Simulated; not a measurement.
# AlGa3N4: where the electrons are

Aim: see in AlGa3N4 how the density differs from that of free atoms, which states sit where, where a hole goes, where an added electron goes, how the density follows a moved atom, how compression changes the bonding charge, how the functional moves the density and how charge passes between sublattices. The geometry is as listed and is not relaxed.

Method: DFT PBE, scalar-relativistic, plane waves, PAW.

### 1 The structure to begin with

The structure is cubic, space group P-43m (No. 215). Conventional cell: a = 4.472 Å, b = 4.472 Å, c = 4.472 Å, α = 90.00°, β = 90.00°, γ = 90.00°. Al (site symmetry -43m) is surrounded by 4 N at 1.89 Å. Ga (site symmetry -42m) is surrounded by 4 N at 1.95 Å. Around N (site symmetry 3m) lie 1 Al at 1.89 Å and 3 Ga at 1.95 Å.

As a file:

```
CELL_PARAMETERS angstrom
4.47169 0.00000 0.00000
0.00000 4.47169 0.00000
0.00000 0.00000 4.47169
ATOMIC_POSITIONS crystal
Al 0.00000 0.00000 0.00000
Ga 0.50000 0.50000 0.00000
Ga 0.50000 0.00000 0.50000
Ga 0.00000 0.50000 0.50000
N 0.75571 0.75571 0.24429
N 0.75571 0.24429 0.75571
N 0.24429 0.75571 0.75571
N 0.24429 0.24429 0.24429
```

The structure comes from the Materials Project (structure only).

### 2 The base run

input.yaml

```yaml
crystal:
  lattice:
    - [4.47168536, 0.0, 0.0]
    - [0.0, 4.47168536, 0.0]
    - [0.0, 0.0, 4.47168536]
  atoms:
    - { symbol: Al, position: [0.0, 0.0, 0.0] }
    - { symbol: Ga, position: [0.5, 0.5, 0.0] }
    - { symbol: Ga, position: [0.5, 0.0, 0.5] }
    - { symbol: Ga, position: [0.0, 0.5, 0.5] }
    - { symbol: "N", position: [0.75571442, 0.75571442, 0.24428558] }
    - { symbol: "N", position: [0.75571442, 0.24428558, 0.75571442] }
    - { symbol: "N", position: [0.24428558, 0.75571442, 0.75571442] }
    - { symbol: "N", position: [0.24428558, 0.24428558, 0.24428558] }
basis:
  ecutwfc: 500
  fft_grid_basis: typed
kpoints:
  mp_grid: { grid: [6, 6, 6] }
hamiltonian:
  xc: pbe
  pseudopotentials: { kind: paw }
scf:
  occupations: { method: gaussian, width: 0.05 }
output:
  forces: true
  stress: true
  eigenvalues: true
  bader: true
  write_density: true
  volumetric_format: npy
  elf: true
```

Started as:

```
dft run input.yaml --threads 2 --pin off --max-ram 4096MiB --backend cpu --events-out ev --progress --plain --runs-dir out
```

Standard output (excerpt; [...] marks lines left out):

```text
Warning: RAYON_NUM_THREADS=2 ignored (pool sized by the plan → 2); use --threads N
[...]
Pseudopotentials: kind: paw
Pseudopotential: Al, paw, valence charge 3, recommended cutoff 420 eV (normal), Al.paw
Pseudopotential: Ga, paw, valence charge 13, recommended cutoff 420 eV (normal), Ga.paw
Pseudopotential: N, paw, valence charge 5, recommended cutoff 420 eV (normal), N.paw
Functional definition: PBE
[...]
Crystal: 8 atoms, lattice volume = 89.416 Å³
Basis set: ecut = 500 eV, 2301 PW (Γ), exchange–correlation on 72×72×72 points (8 copies of the dense FFT grid, shifted against one another)
Bands: 39, of which v1, the nominal top of the filled ones, is band 31 counted from 1 (30 counted from 0)
Symmetry: 24 space group operations
[...]
  atom   6  N      0.00262783    -0.00262783     0.00262783
  atom   7  N     -0.00262783     0.00262783     0.00262783
  atom   8  N     -0.00262783    -0.00262783    -0.00262783
[...]
--- Stress (GPa, compression-positive) ---
        4.979730       0.000000       0.000000
       -0.000000       4.979730       0.000000
        0.000000      -0.000000       4.979730
  P = ⅓ Tr σ = 4.9797 GPa (49.797 kbar)
--- Band table (eV; the first three rows and the last of 20) ---
[...]
--- Bader charges: 8 sites ---
  site symbol  charge [e]  shift [e]
     0     Al      2.4297     0.0014
     1     Ga      1.5498     0.0118
     2     Ga      1.5498     0.0118
     3     Ga      1.5498     0.0118
     4      N     -1.7698     0.0085
     5      N     -1.7698     0.0085
     6      N     -1.7698     0.0085
     7      N     -1.7698     0.0085
  estimated error of the sums over rays = 5.7e-4 e
```

Wall time 42 s (2 threads of Intel Xeon Platinum 8488C (Sapphire Rapids), shared host); peak memory 0.45 GiB.

### 3 The fields of the base run

Density in a lattice plane of the grid's cell (edges 4.47 and 4.47 Å, at 0.000 of the third edge), which holds Al and Ga.

Ten even steps from ' ' (0.04 e/Å³) to '@' (51.59 e/Å³):
```
                                                
                                                
                                                
                                                
                                                
                                                
                                                
                      ......                    
                    ..==++==..                  
                    ::**@@**::                  
                    ..==++==..                  
                      ......                    
                                                
                                                
                                                
                                                
                                                
                                                
                                                
                                                
```
Columns run along the first of these edges and rows up along the second, over one cell in 24 and 20 even steps from the bottom left corner. Atoms in the plane (fractional): Al at (0.00, 0.00), Ga at (0.50, 0.50).

ELF in the same plane.

Ten even steps from '0' (0.00) to '9' (0.65):
```
000023321100000112332000
001466643110001134666410
014799865311011356899741
135899986422122468999853
235799986432223468999753
123577875333233357877532
112345653332223335654321
001123333210001233332110
000012233200100233221000
000011222101210122211000
000012233200100233221000
001123333210001233332110
112345653332223335654321
123577875333233357877532
235799986432223468999753
135899986422122468999853
014799865311011356899741
001466643110001134666410
000023321100000112332000
000012211000000011221000
```
Columns run along the first of these edges and rows up along the second, over one cell in 24 and 20 even steps from the bottom left corner. Atoms in the plane (fractional): Al at (0.00, 0.00), Ga at (0.50, 0.50).

Both are smooth fields of the valence electrons: close to the nuclei they are not physical.

Maxima of ELF outside the ion cores: 0.90 on the N–Al line, 0.7 Å from N; 0.85 on the N–Ga line, 0.7 Å from N.

The reference for the deformation density is the superposition of neutral spherical atoms (taken from a run stopped after its first cycle, not shown).

Deformation density: the crystal less neutral atoms. These are valence pseudo-densities (PAW): inside the atomic spheres they are not the true ones.

Deformation density in a lattice plane of the grid's cell (edges 4.47 and 4.47 Å, at 0.000 of the third edge), which holds Al and Ga.

Values in e/Å³, 12 rows by 12 columns:
```
-0.07 -0.07 -0.03 -0.02 -0.03 -0.03 -0.04 -0.03 -0.03 -0.02 -0.03 -0.07
-0.07 -0.03  0.01  0.02  0.00 -0.02 -0.03 -0.02  0.00  0.02  0.01 -0.03
-0.05 -0.02  0.02  0.03  0.02 -0.02 -0.05 -0.02  0.02  0.03  0.02 -0.02
-0.04 -0.03  0.00  0.02  0.00 -0.06 -0.10 -0.06  0.00  0.02  0.00 -0.03
-0.04 -0.03 -0.02 -0.02 -0.06 -0.11  0.02 -0.11 -0.06 -0.02 -0.02 -0.03
-0.04 -0.04 -0.03 -0.05 -0.10  0.02  0.81  0.02 -0.10 -0.05 -0.03 -0.04
-0.04 -0.03 -0.02 -0.02 -0.06 -0.11  0.02 -0.11 -0.06 -0.02 -0.02 -0.03
-0.04 -0.03  0.00  0.02  0.00 -0.06 -0.10 -0.06  0.00  0.02  0.00 -0.03
-0.05 -0.02  0.02  0.03  0.02 -0.02 -0.05 -0.02  0.02  0.03  0.02 -0.02
-0.07 -0.03  0.01  0.02  0.00 -0.02 -0.03 -0.02  0.00  0.02  0.01 -0.03
-0.07 -0.07 -0.03 -0.02 -0.03 -0.03 -0.04 -0.03 -0.03 -0.02 -0.03 -0.07
-0.05 -0.07 -0.07 -0.05 -0.04 -0.04 -0.04 -0.04 -0.04 -0.05 -0.07 -0.07
```
Columns run along the first of these edges and rows up along the second, over one cell in 12 and 12 even steps from the bottom left corner. Atoms in the plane (fractional): Al at (0.00, 0.00), Ga at (0.50, 0.50).

- Al–N (1.89 Å): Δρ is +0.2 e/Å³ at the midpoint.
- Ga–N (1.95 Å): Δρ is +0.12 e/Å³ at the midpoint.
- Outside the cores the largest gain is 0.29 e/Å³, at the edge of the N core regions, and the largest loss 0.1 e/Å³, 1.0 Å from an Al nucleus.
- The rearranged charge, half the integral of |Δρ|, is about 0.31 e an atom.
- Bader charges: Al +2.43, Ga +1.55 and N −1.77 e.

> Does the calculation give a gap?

It is gapped, with a Kohn–Sham gap of 2.3 eV on the k-point mesh.

### 4 Energy-resolved densities and projections

The windows are set from the levels of the base run, in eV from its Fermi level.

Changes to input.yaml since step 2:

```diff
@@ -24,9 +24,28 @@
   occupations: { method: gaussian, width: 0.05 }
+  n_extra_bands: 8
 output:
   forces: true
-  stress: true
+  stress: false
   eigenvalues: true
-  bader: true
-  write_density: true
+  bader: false
+  write_density: false
   volumetric_format: npy
-  elf: true
+  band_densities:
+    - { e_range: [-1.77, -1.16] }
+    - { e_range: [1.16, 1.77] }
+    - { e_range: [-8.03, -5.73] }
+    - { e_range: [-5.73, -3.45] }
+    - { e_range: [-8.04, -1.14] }
+    - { e_range: [-14.39, -12.4] }
+    - { e_range: [-16.85, -15.57] }
+  dos:
+    e_range: [-30, 8]
+    de: 0.02
+    method: { smearing: { sigma: 0.03, scheme: gaussian } }
+    projected: { site_lists: { Al: [Al], Ga: [Ga], "N": ["N"] } }
+checkpoint:
+  read: start.run
+  write: ck
+  compress: false
+  write_wavefunctions: false
+  write_every: 100000
```

Started as:

```
dft run input.yaml --threads 2 --pin off --max-ram 4096MiB --backend cpu --events-out ev --progress --plain --runs-dir out
```

Standard output:

```text
Warning: RAYON_NUM_THREADS=2 ignored (pool sized by the plan → 2); use --threads N
scf.n_extra_bands = 8 over 31 filled bands (N_el = 62.0): the run solves 39 bands
Engine: dft, x86_64-unknown-linux-gnu
[... 5 set-up lines as earlier in the session ...]
  parameter kappa = 0.804
  parameter beta = 0.06672455060314922
  exchange = pbe_x(kappa = kappa, mu = beta*pi^2/3)
  correlation = pbe_c(beta = beta)
Crystal: 8 atoms, lattice volume = 89.416 Å³
Basis set: ecut = 500 eV, 2301 PW (Γ), exchange–correlation on 72×72×72 points (8 copies of the dense FFT grid, shifted against one another)
Bands: 39, of which v1, the nominal top of the filled ones, is band 31 counted from 1 (30 counted from 0)
[... 1 set-up line as earlier in the session ...]
Space group: P-43m (ITA 215), of the structure as read, at distance tolerance 4.5e-5 Å
k-points: 20 of 216 (time reversal used)
Non-local potential: Al, projectors of the file, l = 0: 2, l = 1: 2, l = 2: 1
Non-local potential: Ga, projectors of the file, l = 0: 2, l = 1: 2, l = 2: 3, l = 3: 1
Non-local potential: N, projectors of the file, l = 0: 2, l = 1: 2, l = 2: 1
PAW form: soft (Blöchl's): semilocal exchange-correlation on the pseudo side does not see the compensation charge
PAW one-centre angular grid: Al, 110 points (default); XC on 64 Gauss nodes
PAW one-centre angular grid: Ga, 590 points (default); XC on 64 Gauss nodes
PAW one-centre angular grid: N, 110 points (default); XC on 64 Gauss nodes
Initial density: read from a saved state, or passed on in memory by an earlier SCF of this step, an earlier step, the calling program or the single point that the run made first
Stability of the state it starts from, as read at its close in the unpolarized treatment: not read negative (Ritz values of 1 − χ₀K, real part plus size of imaginary part, from 1.0 to 1.4, by its mixing steps under the symmetry group of the SCF that read it)
Initial wavefunctions: pseudopotential atomic-orbital guess
Functional: x = pbe(κ = 0.804, μ = 0.2195149727645171), c = pbe(β = 0.06672455060314922)
iter 1 solved again at ethr=3.48e-8 eV; its pass at ethr=3.10e-3 eV (dr2=2.16e-5 eV) is discarded
SCF iter   1: F=—  HF=-13427.908389 eV  |F-HF|=—  |Δ(HF+E_count)|=         —  Δρ=9.56e-6  dr2=8.28e-8  ethr=3.48e-8  ⟨swp⟩=3.0  Hψ=5291  notcnv=0
preconditioner: auto → Resta (q_TF=auto, 2.567 Å⁻¹)  ε∞=4.6  [insulator: Δε(μ)=2.331 eV  Ē_g=16.189 eV  σ=0.050 eV  W_gap=1.00  n_scr=26 (ndim 8)  ℏωp=30.9 eV  f_vac=0.000  D(μ)=0.00/eV (n_scr^D=0)  ε∞_Penn≈4.6]
SCF iter   2: F=-13427.908389 eV  HF=-13427.908389 eV  |F-HF|=1.73e-8  |Δ(HF+E_count)|=   1.29e-8  Δρ=4.87e-6  dr2=2.70e-8  ethr=1.34e-10  ⟨swp⟩=6.4  Hψ=2823  notcnv=0
SCF 1 converged in 2 iterations: F = -13427.908389 eV  dr2 = 2.70e-8
SCF converged after 2 iterations
Free energy (F): -13427.908389 eV
Harris-Foulkes:  -13427.908389 eV  (|F-HF|=1.73e-8)
Internal energy: -13427.908389 eV  (E = F + TS)
E sigma→0 (E₀):  -13427.908389 eV
Fermi energy:    10.155390 eV
--- Per-component energies (eV) ---
  E_band       = -13.424541
  E_kinetic    = 900.262935
  E_local      = -6511.721388  (includes V_loc(G=0)·N_el)
  E_nonlocal   = 1479.928779
  E_hartree    = 2982.561875
  E_xc         = -488.123380
  E_vxc        = -510.238972  (∫ρ·V_xc dr)
  E_paw        = -6956.960762  (= ΣΔE_a)
  E_vpaw       = -1336.781734  (= ΣTr[D̂ρ^β])
  E_aug_tail   = -0.000039  (compensation charges beyond the density's cutoff)
  E_ewald      = -4833.856408
  E_smearing   = -0.000000  (= −TS)
  E_closure    = -0.000000  (closes the sum)
  Σ components = -13427.908389   (vs F -13427.908389, Δ=0.00e0)
--- Forces (eV/Å), atoms counted from 1 ---
  atom   1  Al    -0.00000000     0.00000000     0.00000000
  atom   2  Ga    -0.00000000     0.00000000    -0.00000000
  atom   3  Ga    -0.00000000    -0.00000000     0.00000000
  atom   4  Ga    -0.00000000     0.00000000     0.00000000
  atom   5  N      0.00266024     0.00266024    -0.00266024
  atom   6  N      0.00266024    -0.00266024     0.00266024
  atom   7  N     -0.00266024     0.00266024     0.00266024
  atom   8  N     -0.00266024    -0.00266024    -0.00266024
  max |Σ_I F_I| component: 1.18e-16 eV/Å
--- Band table (eV; the first three rows and the last of 20) ---
  k-point 0: bands = ["-6.6680", "-5.4468", "-5.4468", "-5.4468", "-4.2070", "-4.1873", "-4.1873", "-4.1873", "-4.1063", "-4.1063", "-3.9775", "-3.9775", "-3.9775", "-3.9425", "-3.9425", "-3.8797", "-2.4920", "-2.4920", "-2.4920", "2.9902", "2.9902", "3.7378", "6.5471", "6.5471", "6.5471", "6.5633", "6.5633", "6.5633", "8.9891", "8.9891", "8.9891", "11.3205", "12.4617", "12.4617", "12.4617", "15.5099", "15.5099", "17.5341", "19.8402"]
  k-point 1: bands = ["-6.5585", "-5.4806", "-5.4483", "-5.4483", "-4.2030", "-4.1842", "-4.1842", "-4.1606", "-4.1013", "-4.0935", "-4.0073", "-4.0073", "-3.9764", "-3.9540", "-3.9423", "-3.8889", "-2.7746", "-2.4358", "-2.4358", "3.1056", "3.2753", "3.9298", "6.2585", "6.2860", "6.2860", "6.3311", "6.6935", "6.6935", "8.2711", "8.8070", "8.8070", "12.0664", "12.7696", "13.0403", "13.0403", "15.7226", "15.9877", "17.7983", "19.3130"]
  k-point 2: bands = ["-6.2667", "-5.6073", "-5.4513", "-5.4513", "-4.1723", "-4.1697", "-4.1697", "-4.1164", "-4.0713", "-4.0713", "-4.0695", "-4.0646", "-3.9711", "-3.9698", "-3.9428", "-3.9127", "-3.3457", "-2.3252", "-2.3252", "3.4045", "3.7165", "4.6126", "5.6193", "5.8270", "5.8270", "5.8759", "7.0763", "7.0802", "7.0802", "8.3189", "8.3189", "13.2486", "13.5251", "14.3555", "14.3555", "16.1815", "17.0249", "17.7603", "18.9423"]
  k-point 19: bands = ["-5.7856", "-5.5807", "-5.5807", "-5.5807", "-4.1958", "-4.1958", "-4.1958", "-4.1236", "-4.1236", "-4.0150", "-4.0150", "-4.0150", "-3.9120", "-3.9120", "-3.9120", "-3.0292", "-3.0292", "-3.0292", "-2.5616", "2.1460", "2.1460", "2.1460", "2.7394", "7.9892", "7.9892", "7.9892", "8.2651", "8.2651", "8.3269", "8.3269", "8.3269", "13.9720", "13.9720", "13.9720", "15.2361", "17.9918", "17.9918", "17.9918", "18.4176"]
--- Band densities, each state counted as filled ---
  window                                       electrons  max residual (eV)  cut levels
  e_range: [-1.77, -1.16]                       1.518519             2.2e-6           0
  e_range: [1.16, 1.77]                         0.009259             1.4e-4           0
  e_range: [-8.03, -5.73]                       6.000000             2.3e-6           0
  e_range: [-5.73, -3.45]                       7.027778             2.3e-6           0
  e_range: [-8.04, -1.14]                      24.000000             2.3e-6           0
  e_range: [-14.39, -12.4]                     30.000000             2.0e-6           0
  e_range: [-16.85, -15.57]                     8.000000             2.3e-6           0
```

Run time: 2.5 s. Hardware: 2 threads of Intel Xeon Platinum 8488C (Sapphire Rapids), shared host; peak memory 0.43 GiB.

```
window (eV from the valence-band maximum)                                        what it holds  electrons a cell                       main Löwdin character
                        −15.7 to −14.4 eV  a separate group of bands (semicore or deep states)              8.00  N 2s (40 %), Ga 3d (40 %) and Ga 4p (10 %)
                        −13.2 to −11.2 eV                            a separate group of bands             30.00                                Ga 3d (90 %)
                           −6.9 to 0.0 eV                         the whole upper valence band             24.00                N 2p (70 %) and Ga 4p (10 %)
                          −6.9 to −4.6 eV            the lower third of the upper valence band              6.00  N 2p (55 %), Ga 4s (20 %) and Ga 4p (10 %)
                          −4.6 to −2.3 eV           the middle third of the upper valence band              7.03                N 2p (70 %) and Ga 4p (15 %)
                           −0.6 to 0.0 eV                          the top of the valence band              1.52                                 N 2p (90 %)
                          +2.3 to +2.9 eV                    the bottom of the conduction band              0.01  N 2s (45 %), Ga 4s (40 %) and Al 3s (10 %)
```

Density of the top of the valence band, scaled to one electron a cell, in a lattice plane of the grid's cell (edges 4.47 and 4.47 Å, at 0.000 of the third edge), which holds Al and Ga.

Values in 10⁻³ per Å³, 12 rows by 12 columns:
```
 0.35  1.84  3.83  3.41  2.12  0.73  0.40  0.73  2.12  3.41  3.83  1.84
 1.29  3.83  7.08  7.45  5.14  2.08  0.79  2.08  5.14  7.45  7.08  3.83
 1.26  3.41  7.45  9.62  7.44  3.45  1.43  3.45  7.44  9.62  7.45  3.41
 0.77  2.12  5.14  7.44  6.57  3.17  1.87  3.17  6.57  7.44  5.14  2.12
 0.44  0.73  2.08  3.45  3.17  6.56 18.30  6.56  3.17  3.45  2.08  0.73
-0.03  0.40  0.79  1.43  1.87 18.30 78.37 18.30  1.87  1.43  0.79  0.40
 0.44  0.73  2.08  3.45  3.17  6.56 18.30  6.56  3.17  3.45  2.08  0.73
 0.77  2.12  5.14  7.44  6.57  3.17  1.87  3.17  6.57  7.44  5.14  2.12
 1.26  3.41  7.45  9.62  7.44  3.45  1.43  3.45  7.44  9.62  7.45  3.41
 1.29  3.83  7.08  7.45  5.14  2.08  0.79  2.08  5.14  7.45  7.08  3.83
 0.35  1.84  3.83  3.41  2.12  0.73  0.40  0.73  2.12  3.41  3.83  1.84
 0.39  0.35  1.29  1.26  0.77  0.44 -0.03  0.44  0.77  1.26  1.29  0.35
```
Columns run along the first of these edges and rows up along the second, over one cell in 12 and 12 even steps from the bottom left corner. Atoms in the plane (fractional): Al at (0.00, 0.00), Ga at (0.50, 0.50).

Projected on a minimal set of atomic orbitals (Löwdin), they are N 2p (90 %). In space (atomic cells sized by Bader volumes) the density divides as N about 90 %, Ga about 10 % and Al little. 

### 5 Removing 0.2 electron a cell

A uniform background keeps the cell neutral, and the atoms stay fixed.

Changes to input.yaml since step 2:

```diff
@@ -14,2 +14,3 @@
     - { symbol: "N", position: [0.24428558, 0.24428558, 0.24428558] }
+total_charge: 0.2
 basis:
@@ -31,2 +32 @@
   volumetric_format: npy
-  elf: true
```

Started as:

```
dft run input.yaml --threads 2 --pin off --max-ram 4096MiB --backend cpu --events-out ev --progress --plain --runs-dir out
```

Standard output (excerpt; [...] marks lines left out):

```text
Warning: RAYON_NUM_THREADS=2 ignored (pool sized by the plan → 2); use --threads N
[...]
[... 5 set-up lines as earlier in the session ...]
[...]
Crystal: 8 atoms, lattice volume = 89.416 Å³
[...]
        0.000000      -0.000000       6.373558
  P = ⅓ Tr σ = 6.3736 GPa (63.736 kbar)
--- Band table (eV; the first three rows and the last of 20) ---
[...]
--- Bader charges: 8 sites ---
  site symbol  charge [e]  shift [e]
     0     Al      2.4331     0.0014
     1     Ga      1.5633     0.0117
     2     Ga      1.5633     0.0117
     3     Ga      1.5633     0.0117
     4      N     -1.7307     0.0084
     5      N     -1.7308     0.0084
     6      N     -1.7307     0.0084
     7      N     -1.7308     0.0084
  estimated error of the sums over rays = 5.9e-4 e
```

Run time: 42 s. Hardware: 2 threads of Intel Xeon Platinum 8488C (Sapphire Rapids), shared host; peak memory 0.43 GiB.

Change of density for each electron removed.

Density after less before, for each carrier, in a lattice plane of the grid's cell (edges 4.47 and 4.47 Å, at 0.000 of the third edge), which holds Al and Ga.

Ten even steps from '0' (-28 × 10⁻³ per Å³) to '9' (-1.67 × 10⁻³ per Å³):
```
999877788899999888777899
998766677889998877666789
887655567788988776555678
876555556778887765555567
877655455677777655455677
887765555667776655556778
888776555667776655567788
998887666666666666678889
999988777764346777788999
999988777762026777788999
999988777764346777788999
998887666666666666678889
888776555667776655567788
887765555667776655556778
877655455677777655455677
876555556778887765555567
887655567788988776555678
998766677889998877666789
999877788899999888777899
999987888999999988878999
```
Columns run along the first of these edges and rows up along the second, over one cell in 24 and 20 even steps from the bottom left corner. Atoms in the plane (fractional): Al at (0.00, 0.00), Ga at (0.50, 0.50).

> Where does the doped charge go?

In space (atomic cells sized by Bader volumes, not orbital character) the change of density that the hole brings, screening included, divides as N about 75 %, Ga about 25 % and Al little; this need not match the band edge's orbital character.
Outside the cores it is densest at the edge of the N core regions.
There is almost no counter-flow of charge.

(Continued in part 2 of 3.)
